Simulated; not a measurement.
# CsPbBr3 (Pm-3m): equation of state with a fit

Aim: an equation of state with a fit, for CsPbBr3 (Pm-3m), run from a script.

Computed with the Python package of the program. Level of theory: DFT PBEsol, plane waves, PAW.

**1. The structure**

Symmetry: Pm-3m, No. 221, cubic system. Conventional cell: a = 5.870 Å, b = 5.870 Å, c = 5.870 Å, α = 90.00°, β = 90.00°, γ = 90.00°. Cs (site symmetry m-3m) has 12 Br at 4.15 Å in its first shell of neighbours. Pb (site symmetry m-3m) is surrounded by 6 Br at 2.94 Å. Br (site symmetry 4/mmm) is surrounded by 2 Pb at 2.94 Å and 4 Cs at 4.15 Å.

The script holds or builds the structure itself.

**2. The script**

Contents of run_eos.py:

```python
import warnings

import dft as az
import numpy as np
from pymatgen.analysis.eos import EOS

vectors0 = np.array([
    [5.87, 0.0, 0.0],
    [0.0, 5.87, 0.0],
    [0.0, 0.0, 5.87],
])
sites = [
    ("Cs", (0.0, 0.0, 0.0)),
    ("Pb", (0.5, 0.5, 0.5)),
    ("Br", (0.0, 0.5, 0.5)),
    ("Br", (0.5, 0.0, 0.5)),
    ("Br", (0.5, 0.5, 0.0)),
]


def build(cell):
    crystal = az.Crystal(lattice=az.Lattice.of(cell))
    for symbol, position in sites:
        crystal = crystal.atom(symbol, position)
    return crystal


def main() -> None:
    warnings.simplefilter("ignore", az.DeckWarning)

    volumes, energies, pressures = [], [], []
    for scale in np.linspace(0.92, 1.08, 7):
        cell = vectors0 * scale ** (1 / 3)
        calc = (
            build(cell).calculation()
            .functional("pbesol")
            .occupations("Fixed")
            .basis(500)
            .kpoints(4, 4, 4)
            .stress()
        )
        report = calc.run(threads=1).report
        volumes.append(abs(np.linalg.det(cell)) / len(sites))
        energies.append(report["free_energy_ev"] / len(sites))
        pressures.append(np.trace(report["stress_gpa"]) / 3)
        print(f"V = {volumes[-1]:8.4f} A^3/atom  F = {energies[-1]:.5f} eV/atom  P = {pressures[-1]:8.3f} GPa")

    for form in ["vinet", "murnaghan", "pourier_tarantola"]:
        fit = EOS(eos_name=form).fit(volumes, energies)
        print(f"{form:18s} V0 {fit.v0:8.4f} A^3/atom  B0 {fit.b0_GPa:7.1f} GPa  B1 {fit.b1:5.2f}")


if __name__ == "__main__":
    main()
```

**3. The input behind the calls**

The package turns the script's settings into the engine's input (first run):

```yaml
crystal:
  lattice:
    - [5.709096409904685, 0.0, 0.0]
    - [0.0, 5.709096409904685, 0.0]
    - [0.0, 0.0, 5.709096409904685]
  atoms:
    - { symbol: Cs, position: [0.0, 0.0, 0.0] }
    - { symbol: Pb, position: [0.5, 0.5, 0.5] }
    - { symbol: Br, position: [0.0, 0.5, 0.5] }
    - { symbol: Br, position: [0.5, 0.0, 0.5] }
    - { symbol: Br, position: [0.5, 0.5, 0.0] }
basis:
  ecutwfc: 500.0
kpoints:
  mp_grid:
    grid: [4, 4, 4]
hamiltonian:
  xc: pbesol
scf:
  occupations:
    method: fixed
output:
  stress: true
```

**4. The run**

Started as:

```sh
> python run_eos.py
```

The log of the run:

```text
V =  37.2162 A^3/atom  F = -5111.26532 eV/atom  P =    2.388 GPa
V =  38.2949 A^3/atom  F = -5111.27839 eV/atom  P =    1.517 GPa
V =  39.3737 A^3/atom  F = -5111.28603 eV/atom  P =    0.771 GPa
V =  40.4524 A^3/atom  F = -5111.28901 eV/atom  P =    0.132 GPa
V =  41.5311 A^3/atom  F = -5111.28801 eV/atom  P =   -0.417 GPa
V =  42.6099 A^3/atom  F = -5111.28358 eV/atom  P =   -0.887 GPa
V =  43.6886 A^3/atom  F = -5111.27622 eV/atom  P =   -1.289 GPa
vinet              V0  40.6964 A^3/atom  B0    21.6 GPa  B1  4.82
murnaghan          V0  40.6981 A^3/atom  B0    21.5 GPa  B1  4.74
pourier_tarantola  V0  40.6956 A^3/atom  B0    21.6 GPa  B1  4.85
```

It took 26 s on 1 thread of Arm Neoverse V2, shared host; peak memory 0.62 GiB.

**5. Inputs of later runs**

The engine's inputs for some of the other runs:

Run 4, against run 1:

```diff
@@ -3,3 +3,3 @@
-    - [5.709096409904685, 0.0, 0.0]
-    - [0.0, 5.709096409904685, 0.0]
-    - [0.0, 0.0, 5.709096409904685]
+    - [5.87, 0.0, 0.0]
+    - [0.0, 5.87, 0.0]
+    - [0.0, 0.0, 5.87]
```

Run 5, against run 1:

```diff
@@ -3,3 +3,3 @@
-    - [5.709096409904685, 0.0, 0.0]
-    - [0.0, 5.709096409904685, 0.0]
-    - [0.0, 0.0, 5.709096409904685]
+    - [5.921720726642882, 0.0, 0.0]
+    - [0.0, 5.921720726642882, 0.0]
+    - [0.0, 0.0, 5.921720726642882]
```

Run 6, against run 1:

```diff
@@ -3,3 +3,3 @@
-    - [5.709096409904685, 0.0, 0.0]
-    - [0.0, 5.709096409904685, 0.0]
-    - [0.0, 0.0, 5.709096409904685]
+    - [5.972553433802037, 0.0, 0.0]
+    - [0.0, 5.972553433802037, 0.0]
+    - [0.0, 0.0, 5.972553433802037]
```

**6. Run by run**

One row for each of the 7 runs:

```
run  volume (Å³/atom)  energy from run 4 (meV/atom)  pressure (GPa)  gap on the mesh (eV)  SCF cycles  CPU time (s)
  1            37.216                         23.69            2.39                  1.03           6           3.3
  2            38.295                         10.62            1.52                  1.17           6           3.2
  3            39.374                          2.99            0.77                  1.30           6           3.2
  4            40.452                          0.00            0.13                  1.42           6           3.2
  5            41.531                          1.01           -0.42                  1.53           6           3.3
  6            42.610                          5.43           -0.89                  1.62           6           3.3
  7            43.689                         12.79           -1.29                  1.71           6           3.4
```

**7. What came out**

| quantity | value |
| --- | --- |
| runs compared | 7 |
| range of energy | 23.69 meV/atom |
| lowest point, volume (Å³/atom) | 40.452 |
| equilibrium volume (fit) | 40.70 Å³/atom |
| bulk modulus (fit) | 22 GPa |

A third-order Birch-Murnaghan fit through the 7 points (the script's own form differs a little) has its minimum at 40.70 Å³ an atom, 0.6 % above the typed cell, with a bulk modulus of 22 GPa and dB/dP = 4.8. From that minimum the energy rises by 23.8 meV an atom on the compressed side and 12.9 meV on the expanded side. The gap is that of the mesh's points. Pressure is positive in compression. Spin-orbit coupling, which matters for elements this heavy, is left out.
